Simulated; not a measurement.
**Molecular dynamics of Ca4H9O8**

Input file:

```yaml
crystal:
  lattice:
    - [-1.79625, 3.111196, 4.905]
    - [3.5925, 0.0, 4.905]
    - [3.5925, 6.222393, 0.0]
  atoms:
    - { symbol: Ca, position: [-0.00486397, -0.00154042, 0.00111174] }
    - { symbol: H, position: [0.37676611, 0.04637522, 0.1433679] }
    - { symbol: H, position: [0.11949194, 0.4498668, 0.10823324] }
    - { symbol: O, position: [0.27862026, 0.94586872, 0.19063719] }
    - { symbol: O, position: [0.21613737, 0.55183547, 0.05514497] }
    - { symbol: Ca, position: [-0.00290091, -0.00410485, 0.50241938] }
    - { symbol: H, position: [0.37653434, 0.04751185, 0.64582326] }
    - { symbol: H, position: [0.12176965, 0.44896525, 0.60706218] }
    - { symbol: O, position: [0.27946818, 0.94587912, 0.69694724] }
    - { symbol: O, position: [0.21944794, 0.54994182, 0.5604466] }
    - { symbol: Ca, position: [0.50091934, 0.49975179, 0.24900851] }
    - { symbol: H, position: [0.87869495, 0.54593536, 0.39420002] }
    - { symbol: H, position: [0.61517403, 0.95263696, 0.35945928] }
    - { symbol: O, position: [0.77765256, 0.44828261, 0.44434339] }
    - { symbol: O, position: [0.71950816, 0.0469017, 0.30916502] }
    - { symbol: Ca, position: [0.50033377, 0.49825851, 0.75129366] }
    - { symbol: H, position: [0.88220316, 0.5444447, 0.89319829] }
    - { symbol: H, position: [0.61707699, 0.94870825, 0.85763674] }
    - { symbol: O, position: [0.78166527, 0.44625761, 0.9423642] }
    - { symbol: O, position: [0.71453394, 0.05004914, 0.80824061] }
    - { symbol: H, position: [0.24762693, 0.24766149, 0.3767129], spin: 0.56 }
magnetization:
  spin_polarized: true
basis:
  ecutwfc: 420.0
kpoints:
  mp_grid: { grid: [2, 2, 1] }
hamiltonian:
  xc: pbesol
scf:
  occupations: { method: fermi_dirac, width: 0.02 }
  lower_state_search: "off"
  max_iter: 93
md:
  timestep: 0.5
  n_steps: 120
  ensemble: nvt_langevin
  temperature: 600.0
  initial_velocities: maxwell_boltzmann
  seed: 805246
  friction: 1.0
```

Launched with:

```bash
$ dft run input.yaml --threads 1 --pin off --max-ram 3072MiB --backend cpu --events-out ev --progress --plain --runs-dir out
```

It starts from a partly relaxed structure (largest force component 0.07 eV/Å).

Output, in part (step lines):

```
md step     0: t =     0.00 fs  T =   571.4 K  F+E_penalty+E_count = -11818.23087275 eV  E_kin = 1.551120 eV  (14 SCF iters)
md step     1: t =     0.50 fs  T =   528.0 K  F+E_penalty+E_count = -11818.20720590 eV  E_kin = 1.433342 eV  (7 SCF iters)
md step     2: t =     1.00 fs  T =   529.9 K  F+E_penalty+E_count = -11818.18531476 eV  E_kin = 1.438266 eV  (7 SCF iters)
md step     3: t =     1.50 fs  T =   413.5 K  F+E_penalty+E_count = -11818.16487613 eV  E_kin = 1.122446 eV  (7 SCF iters)
md step     4: t =     2.00 fs  T =   581.0 K  F+E_penalty+E_count = -11818.12392625 eV  E_kin = 1.576986 eV  (7 SCF iters)
md step     5: t =     2.50 fs  T =   643.0 K  F+E_penalty+E_count = -11818.07231776 eV  E_kin = 1.745502 eV  (7 SCF iters)
md step     6: t =     3.00 fs  T =   597.7 K  F+E_penalty+E_count = -11818.02434220 eV  E_kin = 1.622381 eV  (8 SCF iters)
md step     7: t =     3.50 fs  T =   761.9 K  F+E_penalty+E_count = -11817.97122161 eV  E_kin = 2.068198 eV  (8 SCF iters)
[... lines left out ...]
md step   120: t =    60.00 fs  T =   641.7 K  F+E_penalty+E_count = -11817.00533964 eV  E_kin = 1.741747 eV  (8 SCF iters)
```

The steps, from the saved trajectory:

| time (fs) | T (K) | potential energy less start (eV) |
| --- | --- | --- |
| 0.0 | 571 | 0.000 |
| 2.0 | 581 | 0.107 |
| 4.0 | 564 | 0.354 |
| 6.0 | 675 | 0.540 |
| 8.0 | 504 | 0.503 |
| 10.0 | 692 | 0.385 |
| 12.0 | 409 | 0.323 |
| 14.0 | 729 | 0.248 |
| 16.0 | 444 | 0.507 |
| 18.0 | 638 | 0.572 |
| 20.0 | 559 | 0.606 |
| 22.0 | 654 | 0.472 |
| 24.0 | 544 | 0.654 |
| 26.0 | 539 | 0.484 |
| 28.0 | 592 | 0.616 |
| 30.0 | 639 | 0.788 |
| 32.0 | 525 | 0.737 |
| 34.0 | 481 | 0.571 |
| 36.0 | 779 | 0.601 |
| 38.0 | 406 | 0.817 |
| 40.0 | 538 | 0.667 |
| 42.0 | 602 | 0.709 |
| 44.0 | 569 | 0.667 |
| 46.0 | 565 | 0.661 |
| 48.0 | 591 | 0.743 |
| 50.0 | 584 | 0.686 |
| 52.0 | 573 | 1.037 |
| 54.0 | 539 | 0.731 |
| 56.0 | 458 | 0.835 |
| 58.0 | 621 | 0.845 |
| 60.0 | 642 | 1.226 |

The run went to its last step. A run of 0.06 ps of so small a system gives no equilibrium averages. The friction is so strong that the motion is overdamped, so the time scale means little. Limits of this set-up: coarse k mesh.

Mean squared displacements from the first frame to the last, about the centre of mass: Ca 0.00 Å², H 0.16 Å², O 0.01 Å².

Last frame:

```xyz
21
Lattice="-1.7962 3.1112 4.9050 3.5925 0.0000 4.9050 3.5925 6.2224 0.0000" Properties=species:S:1:pos:R:3
Ca 0.002 0.013 -0.083
H 0.069 2.130 1.998
H 1.505 1.036 2.849
O 3.466 1.952 5.917
O 1.806 1.023 3.810
Ca 1.754 3.062 -0.029
H 2.142 5.209 1.972
H 3.214 4.056 2.879
O 5.359 5.123 6.035
O 3.584 4.025 3.733
Ca 1.770 3.133 4.877
H 1.522 4.904 7.023
H 3.588 4.137 7.660
O 1.817 5.132 6.066
O -0.067 4.167 3.802
Ca 3.640 6.243 4.809
H 3.201 7.815 6.712
H 5.202 7.192 7.732
O 3.654 8.125 5.930
O 1.722 7.252 3.787
H 2.274 2.610 2.530
```

Run time: 8.9 min on 1 thread of Intel(R) Xeon(R) Platinum 8559C (Emerald Rapids), with other jobs on the host, peak memory 0.58 GiB.
